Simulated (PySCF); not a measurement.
# r2SCAN/cc-pVTZ run of BrF (bromine fluoride)

Aim: the energy change on altering one bond length of BrF (bromine fluoride) at r2SCAN/cc-pVTZ, from 2 runs. The job is set up through a Python script.

The calculation is run with PySCF 2.14.0.

4 further runs of the same task are left out: 4 set aside as unsound or not needed.

**What was measured.**

From NIST CCCBDB, for the gas: dipole moment 1.42 D.

The results are compared with them further down.

## 1. The system as given

BrF: 2 atoms, total charge 0, spin state singlet. As SMILES, `FBr`. Geometry: relaxed at PBE0-D4/def2-TZVP.

Bond lengths: F1–Br2 1.754 Å.

## 2. A single-point energy at r2SCAN/cc-pVTZ

File run.py:

```python
from pyscf import gto, dft

mol = gto.M(
    atom=[
    ('F', (-0.000000, -0.000000, 0.023210)),
    ('Br', (0.000000, 0.000000, 1.776730)),
],
    verbose=4,
    basis='cc-pvtz',
    max_memory=1860,
)

ks = dft.RKS(mol, xc='r2scan')
ks.grids.level = 5
ks.conv_tol = 1e-10
ks.kernel()
if not ks.converged:
    ks = ks.newton().run(ks.mo_coeff, ks.mo_occ)

energy = ks.e_tot
print('E(%s) = %.9f' % ('R2SCAN', energy))
```

Run with:

```
OMP_NUM_THREADS=1 python run.py
```

Log:

```text
PySCF version 2.14.0

[INPUT] num. atoms = 2
[INPUT] num. electrons = 44
[INPUT] charge = 0
[INPUT] spin (= nelec alpha-beta = 2S) = 0
[INPUT] symmetry False subgroup None
[INPUT] Mole.unit = angstrom
[INPUT] Symbol           X                Y                Z      unit          X                Y                Z       unit  Magmom
[INPUT]  1 F      0.000000000000   0.000000000000   0.023210000000 AA    0.000000000000   0.000000000000   0.043860543351 Bohr   0.0
[INPUT]  2 Br     0.000000000000   0.000000000000   1.776730000000 AA    0.000000000000   0.000000000000   3.357533097298 Bohr   0.0

nuclear repulsion = 95.0606901773576
number of shells = 19
number of NR pGTOs = 153
number of NR cGTOs = 73
basis = cc-pvtz
ecp = {}

[... 54 lines left out ...]
converged SCF energy = -2673.95908937133
E(R2SCAN) = -2673.959089371
```

Wall time 8.4 s (1 thread of Arm Neoverse V2, shared host); peak memory 0.37 GiB.

## 3. The distorted shape, same level

File input.py:

```python
from pyscf import gto, dft

mol = gto.Mole()
mol.atom = [
    ('F', (-0.000000, -0.000000, -0.853570)),
    ('Br', (0.000000, 0.000000, 1.776730)),
]
mol.basis = 'cc-pvtz'
mol.max_memory = 1860
mol.verbose = 3
mol.charge = 0
mol.build()

ks = dft.RKS(mol)
ks.xc = 'r2scan'
ks.grids.level = 5
ks.conv_tol = 1e-10
ks.kernel()
if not ks.converged:
    ks = ks.newton().run(ks.mo_coeff, ks.mo_occ)

e_tot = ks.e_tot
print('E(%s) = %.9f' % ('R2SCAN', e_tot))
```

Run with:

```
OMP_NUM_THREADS=1 python input.py
```

Log:

```text
converged SCF energy = -2673.86034176134
E(R2SCAN) = -2673.860341761
```

Wall time 13 s (1 thread of Arm Neoverse V2, shared host); peak memory 0.37 GiB.

## 4. Results

Level: r2SCAN/cc-pVTZ.

| quantity | value |
| --- | --- |
| first shape: total energy | -2673.95909 Eh |
| first shape: dipole moment | 1.24 D |
| first shape: HOMO energy | -7.67 eV |
| first shape: LUMO energy | -4.29 eV |
| first shape: HOMO–LUMO gap | 3.38 eV |
| distorted shape: total energy | -2673.86034 Eh |
| distorted shape: dipole moment | 2.67 D |
| distorted shape: HOMO energy | -8.86 eV |
| distorted shape: LUMO energy | -8.59 eV |
| distorted shape: HOMO–LUMO gap | 0.27 eV |
| energy change with the F1–Br2 bond stretched from 1.754 to 2.630 Å | 2.687 eV |

One bond (distorted shape) is far stretched, which a spin-restricted single reference describes badly; a broken-symmetry solution may lie lower. With the F1–Br2 bond stretched from 1.754 to 2.630 Å the energy rises by 2.69 eV (259 kJ/mol). The first shape isn't relaxed at this level, so the change isn't measured from a minimum. A restricted reference can't describe the breaking bond well at this length. The measured dipole moment is 1.42 D (NIST CCCBDB); the computed value is 0.18 D (13 %) too low.
